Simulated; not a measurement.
# GaSb3: equation of state with PBEsol

GaSb3:

```xyz
4
Lattice="0.0000 3.7306 3.7306 3.7306 0.0000 3.7306 3.7306 3.7306 0.0000" Properties=species:S:1:pos:R:3 pbc="T T T"
Sb    3.7306    3.7306    3.7306
Sb    5.5959    5.5959    5.5959
Sb    1.8653    1.8653    1.8653
Ga    0.0000    0.0000    0.0000
```

The cell comes from a database or a generator and needn't be the stable form of this composition.

```yaml
Program: an electronic-structure code
Task: equation of state
Functional: PBEsol
Potentials_or_basis: all-electron LAPW, scalar-relativistic
Basis_error_allowed: 0.001 eV/atom
k_mesh: 6 × 6 × 6
Occupations: fermi-dirac, width 0.05 eV
Spin: no spin polarisation
```

| Item | Value |
| --- | --- |
| Equilibrium volume | 24.21 Å³/atom (rough: see the caveat) |
| Bulk modulus | 57 GPa (rough) |

Energy against volume, from the lowest point:
```csv
volume (Å³/atom),energy (meV/atom)
24.402,0.00
24.922,3.22
25.441,9.91
25.960,19.64
26.479,32.08
26.998,47.01
27.518,64.22
```

All runs of the series together: 63 s on 2 threads of Arm Neoverse V1 (shared host).

Caveat: the minimum lies near or beyond the end of the volumes run. The run has no spin-orbit coupling, so splittings on Sb are missing.
